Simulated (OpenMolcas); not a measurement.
**Os³⁺ among point charges: CASSCF and CASPT2 levels and susceptibility**

How does a field of 5 point charges split the states of Os³⁺, and what χT follows?

The numbers are computed with OpenMolcas 26.06 (state-averaged CASSCF and CASPT2, spin-orbit coupling by RASSI with atomic mean-field integrals), except any that are marked as measured or tabulated.

## 1. Starting point

| Property | Result |
| --- | --- |
| Species | Os³⁺ (osmium, Z = 76, 73 electrons) |
| Basis | ANO-RCC-VDZP [7s6p4d2f1g], 68 functions |
| Scalar Hamiltonian | DKH2, point nucleus |
| Inactive shells | 1s 2s 2p 3s 3p 3d 4s 4p 4d 4f 5s 5p |
| Active space | 5 electrons in 5 orbitals (5d) |
| Some configurations of this space | 5d5 |
| Orbitals | optimised for each spin and parity, averaged over all roots |

Outer shells as boxes (Hund's rule):

5d5
```
5d [↑ ][↑ ][↑ ][↑ ][↑ ]
```

The ion sits among 5 point charges of -1 e arranged as a square pyramid (C4v), 1.99 Å from the ion, with the axial distance 2.010 Å.

Each step is its own input file, run in one work folder so that later steps find the files of earlier ones. Labels, J, g values, rates, χT and fits are worked out afterwards by a script from the matrices that RASSI stores.

## 2. Basis and integrals

The input, a.inp:

```
&GATEWAY
Coord
1

Os 0.0 0.0 0.0
Basis=ANO-RCC-VDZP
Group=NoSym
NoMove
AngMom=0.0 0.0 0.0
AMFI
XField
5 Angstrom 0
1.990000 0.000000 0.000000 -1.000000
0.000000 1.990000 0.000000 -1.000000
-1.990000 0.000000 0.000000 -1.000000
0.000000 -1.990000 0.000000 -1.000000
0.000000 0.000000 2.009900 -1.000000
&SEWARD
```

Command:

```
OMP_NUM_THREADS=1 MOLCAS_MEM=1689 MOLCAS_PROJECT=a pymolcas a.inp > a.log
```

Standard output:

```text
Basis set label: OS.ANO-RCC...7S6P4D2F1G.

      Electronic valence basis set:
      ------------------
      Associated Effective Charge  76.000000 au
      Associated Actual Charge     76.000000 au
      Nuclear Model: Point charge

      Shell  nPrim  nBasis  Cartesian Spherical Contaminant
         s      24       7        X
         p      21       6        X
         d      15       4                 X
         f      11       2                 X
         g       4       1                 X
                  Relativistic Douglas-Kroll-Hess integrals:
                    - DKH order of Hamiltonian: 2
                    - DKH order of Properties : 0
                  Atomic mean-field integrals
```

## 3. Reference wave functions, sextets, 1 root

The input, a.inp:

```
&RASSCF
FileOrb=start.orb
Symmetry=1
Spin=6
nActEl=5 0 0
Inactive=34
Ras2=5
CIRoot=1 1 1
SDav=1
CIMx=300
Iter=120 100
PrWF=0.3
OrbListing=Nothing
MaxOrb=0
>>> COPY $Project.JobIph JOB001
```

Command:

```
OMP_NUM_THREADS=1 MOLCAS_MEM=1689 MOLCAS_PROJECT=a pymolcas a.inp > a.log
```

start.orb holds the contracted functions of the basis, ordered by shell, or the orbitals of the step before.

Standard output (excerpt; [...] marks lines left out):

```text
[...]
      Number of active orbitals                  5
[...]
      Spin quantum number                      2.5
[...]
      Active orbitals                            5
[...]
      Number of CSFs                             1
      Number of root(s) required                 1
[...]
      Convergence after 12 iterations
[...]
      Natural orbitals and occupation numbers for root  1
      sym 1:   1.000000   1.000000   1.000000   1.000000   1.000000
::    RASSCF root number  1 Total energy: -17239.82621119
```

## 4. CASSCF: quartets, 24 roots

The input, a.inp:

```
&RASSCF
FileOrb=start.orb
Symmetry=1
Spin=4
nActEl=5 0 0
Inactive=34
Ras2=5
CIRoot=24 24 1
SDav=24
CIMx=300
Iter=120 100
PrWF=0.3
OrbListing=Nothing
MaxOrb=0
>>> COPY $Project.JobIph JOB002
```

Standard output (excerpt; [...] marks lines left out):

```text
[...]
      Number of active orbitals                  5
[...]
      Spin quantum number                      1.5
[...]
      Active orbitals                            5
[...]
      Number of CSFs                            24
      Number of root(s) required                24
[...]
      Convergence after  9 iterations
[...]
      Natural orbitals and occupation numbers for root  1
      sym 1:   1.916361   1.000000   1.000000   1.000000   0.083639
      Natural orbitals and occupation numbers for root  2
      sym 1:   0.155147   1.839662   0.982096   1.034577   0.988518
      Natural orbitals and occupation numbers for root  3
      sym 1:   0.155147   0.982096   0.988518   1.839662   1.034577
::    RASSCF root number  1 Total energy: -17239.74028462
::    RASSCF root number  2 Total energy: -17239.73894856
::    RASSCF root number  3 Total energy: -17239.73894856
[...]
::    RASSCF root number 21 Total energy: -17239.63632401
::    RASSCF root number 22 Total energy: -17239.61241543
::    RASSCF root number 23 Total energy: -17239.61241543
::    RASSCF root number 24 Total energy: -17239.60895213
```

## 5. Reference wave functions, doublets, 75 roots

The input, a.inp:

```
&RASSCF
FileOrb=start.orb
Symmetry=1
Spin=2
nActEl=5 0 0
Inactive=34
Ras2=5
CIRoot=75 75 1
SDav=75
CIMx=300
Iter=120 100
PrWF=0.3
OrbListing=Nothing
MaxOrb=0
>>> COPY $Project.JobIph JOB003
```

Standard output (excerpt; [...] marks lines left out):

```text
[...]
      Number of active orbitals                  5
[...]
      Spin quantum number                      0.5
[...]
      Active orbitals                            5
[...]
      Number of CSFs                            75
      Number of root(s) required                75
[...]
      Convergence after  7 iterations
[...]
      Natural orbitals and occupation numbers for root  1
      sym 1:   1.037264   1.870908   0.123969   1.870908   0.096951
      Natural orbitals and occupation numbers for root  2
      sym 1:   0.572263   1.676682   1.461959   1.180898   0.108199
      Natural orbitals and occupation numbers for root  3
      sym 1:   1.461959   1.676682   0.572263   1.180898   0.108199
::    RASSCF root number  1 Total energy: -17239.69694603
::    RASSCF root number  2 Total energy: -17239.68994997
::    RASSCF root number  3 Total energy: -17239.68994997
[...]
::    RASSCF root number 27 Total energy: -17239.64311330
::    RASSCF root number 28 Total energy: -17239.63688986
::    RASSCF root number 29 Total energy: -17239.63609866
::    RASSCF root number 30 Total energy: -17239.63511537
```

## 6. State interaction with spin-orbit coupling

The input, a.inp:

```
&RASSI
NrOfJobIphs=3 1 24 75
1
1 2 3 4 5 6 7 8 9 10 11 12 13 14 15 16 17 18 19 20 21 22 23 24
1 2 3 4 5 6 7 8 9 10 11 12 13 14 15 16 17 18 19 20 21 22 23 24 25 26 27
28 29 30 31 32 33 34 35 36 37 38 39 40 41 42 43 44 45 46 47 48 49 50 51
52 53 54 55 56 57 58 59 60 61 62 63 64 65 66 67 68 69 70 71 72 73 74 75
IphNames
JOB001
JOB002
JOB003
EJob
SpinOrbit
DIPRint=1.0
SOCoupling=1000.0
Subsets=2
Property=9
'ANGMOM' 1 'ANGMOM' 2 'ANGMOM' 3 'MLTPL  1' 1 'MLTPL  1' 2 'MLTPL  1' 3
'AMFI' 1 'AMFI' 2 'AMFI' 3
SOProperty=3
'ANGMOM' 1 'ANGMOM' 2 'ANGMOM' 3
```

Standard output:

```text
SPIN-FREE ENERGIES:
  (Shifted by EMIN (a.u.) =     -17239.8262111919)

 SF State       Relative EMIN(au)   Rel lowest level(eV)    D:o, cm**(-1)      L_eff

     1             0.0000000000        0.0000000000              0.0000         0.0
     2             0.0859265681        2.3381810339          18858.7019         3.3
     3             0.0872626347        2.3745372582          19151.9346         3.3
     4             0.0872626347        2.3745372582          19151.9346         3.3
     5             0.1010777846        2.7504666386          22184.0095         3.7
     6             0.1081855333        2.9438783320          23743.9800         4.0
     7             0.1107055435        3.0124513035          24297.0583         3.6
     8             0.1107055435        3.0124513035          24297.0583         3.6
     9             0.1121065285        3.0505740488          24604.5390         3.9
    10             0.1130635956        3.0766171708          24814.5910         3.7
    11             0.1170172811        3.1842024343          25682.3246         2.8
    12             0.1170172811        3.1842024343          25682.3246         2.8
    26             0.1292651665        3.5174843747          28370.4248         4.7
    13             0.1293487442        3.5197586387          28388.7679         2.3
    14             0.1331242244        3.6224946879          29217.3901         2.5
    27             0.1362612254        3.7078568346          29905.8822         5.3
    28             0.1362612254        3.7078568346          29905.8822         5.3
    29             0.1419628710        3.8630065156          31157.2488         5.6
    30             0.1437873957        3.9126543605          31557.6857         5.2
    31             0.1441343363        3.9220950973          31633.8303         5.3
    15             0.1449692290        3.9448136843          31817.0681         2.1
    32             0.1471232284        4.0034269950          32289.8163         5.2
    33             0.1471232284        4.0034269950          32289.8163         5.2
    16             0.1472503837        4.0068870667          32317.7237         1.8
    17             0.1472503837        4.0068870667          32317.7237         1.8
    18             0.1485751940        4.0429369893          32608.4859         2.3
    34             0.1491628852        4.0589288823          32737.4692         5.5
    35             0.1499110594        4.0792877390          32901.6745         4.4
    36             0.1499110594        4.0792877390          32901.6745         4.4
    37             0.1558320558        4.2404062598          34201.1830         5.6
    38             0.1576066354        4.2886950320          34590.6582         5.6
    39             0.1599747792        4.3531355066          35110.4057         5.1
    40             0.1599747792        4.3531355066          35110.4057         5.1
    41             0.1636063725        4.4519561957          35907.4483         4.7
    42             0.1660865513        4.5194452981          36451.7846         3.9
    43             0.1708194613        4.6482343406          37490.5383         3.6
    44             0.1714818407        4.6662586016          37635.9138         3.8
    45             0.1714818407        4.6662586016          37635.9138         3.8
    46             0.1717951012        4.6747828545          37704.6665         3.7
    47             0.1761112672        4.7922317142          38651.9554         4.1
Eigenvalues of complex Hamiltonian:
   -----------------------------------
  (Shifted by EMIN (a.u.) =     -17239.8262111919)

 SO State       Relative EMIN(au)   Rel lowest level(eV)    D:o, cm**(-1)     J-value

     1            -0.0153955016        0.0000000000              0.0000         2.5
     2            -0.0153955016        0.0000000000              0.0000         2.5
     3            -0.0146435437        0.0204618154            165.0357         2.1
     4            -0.0146435437        0.0204618154            165.0357         2.1
     5            -0.0129464843        0.0666411542            537.4972         1.2
     6            -0.0129464843        0.0666411542            537.4972         1.2
     7             0.0552589030        1.9226042935          15506.8494         2.4
     8             0.0552589030        1.9226042935          15506.8494         2.4
     9             0.0560582399        1.9443553587          15682.2836         2.6
    10             0.0560582399        1.9443553587          15682.2836         2.6
    11             0.0682067943        2.2749343648          18348.5831         3.0
    12             0.0682067943        2.2749343648          18348.5831         3.0
    13             0.0708340140        2.3464246542          18925.1911         2.1
    14             0.0708340140        2.3464246542          18925.1911         2.1
    15             0.0749336567        2.4579816145          19824.9587         3.2
    16             0.0749336567        2.4579816145          19824.9587         3.2
    17             0.0809025955        2.6204047146          21134.9894         2.6
    18             0.0809025955        2.6204047146          21134.9894         2.6
    19             0.0820506777        2.6516456217          21386.9643         2.0
    20             0.0820506777        2.6516456217          21386.9643         2.0
    21             0.0831493979        2.6815433236          21628.1055         2.7
    22             0.0831493979        2.6815433236          21628.1055         2.7
    23             0.0882739307        2.8209889637          22752.8104         2.2
    24             0.0882739307        2.8209889637          22752.8104         2.2
    25             0.0907674278        2.8888404756          23300.0698         3.9
    26             0.0907674278        2.8888404756          23300.0698         3.9
    27             0.0914024885        2.9061213579          23439.4495         3.9
    28             0.0914024885        2.9061213579          23439.4495         3.9
    29             0.0932224241        2.9556443298          23838.8792         3.6
    30             0.0932224241        2.9556443298          23838.8792         3.6
    31             0.0940705887        2.9787240628          24025.0298         4.3
    32             0.0940705887        2.9787240628          24025.0298         4.3
    33             0.0949145809        3.0016902602          24210.2647         3.3
    34             0.0949145809        3.0016902602          24210.2647         3.3
    35             0.0981422429        3.0895194190          24918.6546         3.0
    36             0.0981422429        3.0895194190          24918.6546         3.0
    37             0.0995434523        3.1276482679          25226.1845         3.4
    38             0.0995434523        3.1276482679          25226.1845         3.4
    39             0.1015176032        3.1813676523          25659.4606         3.5
    40             0.1015176032        3.1813676523          25659.4606         3.5
    41             0.1019668994        3.1935936230          25758.0697         3.4
Weights of the five most important spin-orbit-free states for each spin-orbit state.

 SO State  Total energy (au)           Spin-free states, spin, and weights
 -------------------------------------------------------------------------------------------------------
    1        -0.015396       1 2.5  0.8584    2 1.5  0.0430   18 1.5  0.0330    3 1.5  0.0106    4 1.5  0.0106
    2        -0.015396       1 2.5  0.8584    2 1.5  0.0430   18 1.5  0.0330    3 1.5  0.0106    4 1.5  0.0106
    3        -0.014644       1 2.5  0.8699    2 1.5  0.0312   18 1.5  0.0207   16 1.5  0.0130   17 1.5  0.0130
    4        -0.014644       1 2.5  0.8699    2 1.5  0.0312   18 1.5  0.0207   16 1.5  0.0130   17 1.5  0.0130
    5        -0.012946       1 2.5  0.9006   16 1.5  0.0256   17 1.5  0.0256    4 1.5  0.0109    3 1.5  0.0109
    6        -0.012946       1 2.5  0.9006   16 1.5  0.0256   17 1.5  0.0256    4 1.5  0.0109    3 1.5  0.0109
    7         0.055259       4 1.5  0.1564    3 1.5  0.1564    2 1.5  0.1337   26 0.5  0.0894    1 2.5  0.0583
    8         0.055259       4 1.5  0.1564    3 1.5  0.1564    2 1.5  0.1337   26 0.5  0.0894    1 2.5  0.0583
    9         0.056058       3 1.5  0.1594    4 1.5  0.1594    2 1.5  0.0986    1 2.5  0.0711    5 1.5  0.0637
   10         0.056058       3 1.5  0.1594    4 1.5  0.1594    2 1.5  0.0986    1 2.5  0.0711    5 1.5  0.0637
   11         0.068207       3 1.5  0.2940    4 1.5  0.2940    5 1.5  0.1411   12 1.5  0.0325   11 1.5  0.0325
   12         0.068207       3 1.5  0.2940    4 1.5  0.2940    5 1.5  0.1411   12 1.5  0.0325   11 1.5  0.0325
```

Time for these steps: 38 s (1 thread of Intel Xeon Platinum 8488C (Sapphire Rapids), shared host).

States without spin-orbit coupling:

| state | degeneracy | E (cm-1) | free-ion L (%) |
| --- | --- | --- | --- |
| sextet | 1 | 0 | S (100) |
| quartet | 1 | 18859 | G (67) |
| quartet | 2 | 19152 | G (59) |
| quartet | 1 | 22184 | G (78) |
| quartet | 1 | 23744 | G (99) |
| quartet | 2 | 24297 | G (83) |
| quartet | 1 | 24605 | G (98) |
| quartet | 1 | 24815 | G (87) |
| quartet | 2 | 25682 | D (52) |
| doublet | 1 | 28370 | I (39) |
| quartet | 1 | 28389 | D (86) |
| quartet | 1 | 29217 | D (74) |
| doublet | 2 | 29906 | I (60) |
| doublet | 1 | 31157 | I (73) |
| doublet | 1 | 31558 | I (66) |
| doublet | 1 | 31634 | I (71) |
| quartet | 1 | 31817 | D (93) |
| doublet | 2 | 32290 | I (63) |
| quartet | 2 | 32318 | P (63) |
| quartet | 1 | 32608 | P (68) |
| doublet | 1 | 32737 | I (72) |
| doublet | 2 | 32902 | I (40) |
| doublet | 1 | 34201 | I (82) |
| doublet | 1 | 34591 | I (85) |

With spin-orbit coupling:

| E (cm-1) | Degeneracy | 2S+1 | g |
| --- | --- | --- | --- |
| 0.0 | 2 | 6 | 1.95 5.82 5.82 |
| 165.0 | 2 | 6 | 0.94 0.94 5.65 |
| 537.5 | 2 | 6 | 0.95 0.95 9.59 |
| 15507 | 2 | 4 | 1.35 2.61 2.61 |
| 15682 | 2 | 4 | 2.28 3.80 3.80 |
| 18349 | 2 | 4 | 0.24 3.80 3.80 |
| 18925 | 2 | 4 | 0.15 0.15 2.18 |
| 19825 | 2 | 4 | 0.68 0.68 2.08 |
| 21135 | 2 | 4 | 0.79 3.19 3.19 |
| 21387 | 2 | 4 | 0.96 0.96 1.97 |
| 21628 | 2 | 4 | 0.46 1.71 1.71 |
| 22753 | 2 | 4 | 0.91 0.91 1.09 |
| 23300 | 2 | 4 | 2.38 4.86 4.86 |
| 23439 | 2 | 4 | 0.43 4.13 4.13 |
| 23839 | 2 | 4 | 1.63 2.13 2.13 |
| 24025 | 2 | 4 | 1.76 5.50 5.50 |
| 24210 | 2 | 4 | 2.41 2.41 4.88 |
| 24919 | 2 | 4 | 0.27 0.27 0.94 |
| 25226 | 2 | 4 | 0.00 0.00 2.89 |
| 25659 | 2 | 4 | 2.05 2.05 3.31 |
| 25758 | 2 | 4 | 2.27 2.27 3.70 |
| 26126 | 2 | 4 | 1.03 1.03 4.86 |
| 26284 | 2 | 4 | 0.96 0.96 5.66 |
| 26462 | 2 | 4 | 1.85 1.85 2.32 |

The table of states holds 24 of 76 computed; the rest, higher up, is left out. Principal g values are given for doublets only; a zero marks a field direction without first-order Zeeman splitting.

Powder χT (cm³ K/mol): 2.27 at 2 K, 2.31 at 5 K, 2.39 at 10 K, 2.55 at 20 K, 3.00 at 50 K, 3.48 at 100 K, 3.70 at 150 K, 3.82 at 200 K, 3.90 at 250 K, 3.95 at 300 K.

(Continued in part 2 of 2.)
